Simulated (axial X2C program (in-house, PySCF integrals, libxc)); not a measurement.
# All-electron X2C curves of BrLi

Aim: find the lowest determinant of BrLi, scan the bond at several levels and fit the constants, once spin-free and once with spin–orbit coupling.

Method: all-electron X2C, Br dyall-v3z, Li dyall-v3z; program: an in-house X2C program for linear molecules on PySCF integrals.

All values are calculated.

### Step 1. Input

task.json reads:

```json
{"zs": [35, 3], "q": 0, "bas": ["dyall-v3z", "dyall-v3z"], "levels": ["PBE0", "HF", "PW91", "r2SCAN0"], "cc": false, "r0": 2.47, "npts": 10, "nst": 2, "ntry": 6}
```

Keys: zs atomic numbers; q charge; bas basis sets; levels methods (HF also brings MP2); cc coupled cluster on or off; r0 starting distance in Å; npts points asked for on the curve; nst determinants followed; ntry starts of the search.

Launch:

```bash
$ python so2c.py task.json out
```

Spin-free means the one-electron spin-free X2C Hamiltonian; two-component (2c) means X2C with spin–orbit coupling and atomic mean-field two-electron Coulomb and Gaunt terms. Basis: Br dyall-v3z contracted to [8s9p6d1f], Li dyall-v3z contracted to [7s8p2d]; Gaussian nuclei, density fitting. Masses: Br 78.918 u, Li 7.016 u.

Notation: σ, π±, δ± give the projection m of an orbital's angular momentum (0, ±1, ±2), α and β its spin, Λ and M_S the sums; ω is the projection of a spinor's total angular momentum and Ω the sum. Logs are in hartree.

The runs that follow: PBE0, spin-free; HF, spin-free; PW91, spin-free; r2SCAN0, spin-free; PBE0, 2c; HF, 2c; PW91, 2c; r2SCAN0, 2c.

**Question.** What will these runs give? Wanted: for each run, Hamiltonian; Re; ωe; De; μ.

As calculated:

Lowest determinant that the search found at its distance, spin-free: M_S = 0, Λ = 0 (closed shell).

Lowest determinant that the search found at its distance, 2c: Ω = 0 (closed shell).

```tsv
Hamiltonian	level	Re (Å)	ωe (cm⁻¹)	De (eV)	μ (D)
spin-free	PBE0	2.168	563	4.24	7.03
spin-free	HF	2.191	559	3.25	7.48
spin-free	MP2	2.194	554	4.25	n/a
spin-free	PW91	2.174	553	4.32	6.84
spin-free	r2SCAN0	2.174	561	4.33	7.20
2c	PBE0	2.169	563	4.14	7.03
2c	HF	2.192	558	3.09	7.48
2c	MP2	2.195	553	4.11	n/a
2c	PW91	2.175	553	4.20	6.83
2c	r2SCAN0	2.175	560	4.28	7.20
```

Dipoles are positive if Li is the positive end.

Measured (Huber and Herzberg, Constants of Diatomic Molecules, 1979): Re = 2.170427 Å, ωe = 563.16 cm⁻¹.

Differences from the measured constants (2c results):

```csv
level,Re (mÅ),ωe (%)
PBE0,-1,-0.1
HF,+21,-0.9
MP2,+25,-1.8
PW91,+5,-1.9
r2SCAN0,+4,-0.5
```

In words: Against the measured constants, the bond length is nearest at PBE0 (-1 mÅ) and farthest at MP2 (+25 mÅ); the wavenumber is nearest at PBE0 (-0.1 %) and farthest at PW91 (-1.9 %). At MP2, going from spin-free to two-component changes Re by +1 mÅ, ωe by -0.1 %; the spin-free picture holds up (part of it comes from the scalar share of the two-electron terms). De moves by -0.14 eV; both De rest on single-determinant atoms, which can miss part of an open shell's spin–orbit lowering.

De refers to Br + Li, each in the lowest determinant found, which need not be this curve's own limit. Each curve is one determinant whose occupation by symmetry is held fixed; it was picked as the lowest of a PBE0 search that is not exhaustive. The closed shell is kept restricted; where the fragments are open shells, the energy then runs too high at long range. Dissociation energies refer to the lowest single-determinant-based atoms at the same level and basis. The meta-GGAs lack a current-density term, which matters for open shells with orbital currents, atoms included.

**Sources of the measured values.**

From Huber and Herzberg, Constants of Diatomic Molecules, 1979, for the gas: bond length Re 2.17043 Å; harmonic wavenumber ωe 563.16 cm⁻¹.

Cost: 11 timed runs behind this (inputs of 2 atoms) took 1.2 to 22 s of wall time each (median 3.1 s), on one thread of Arm Neoverse N1. The hosts were shared, so the times are rough.
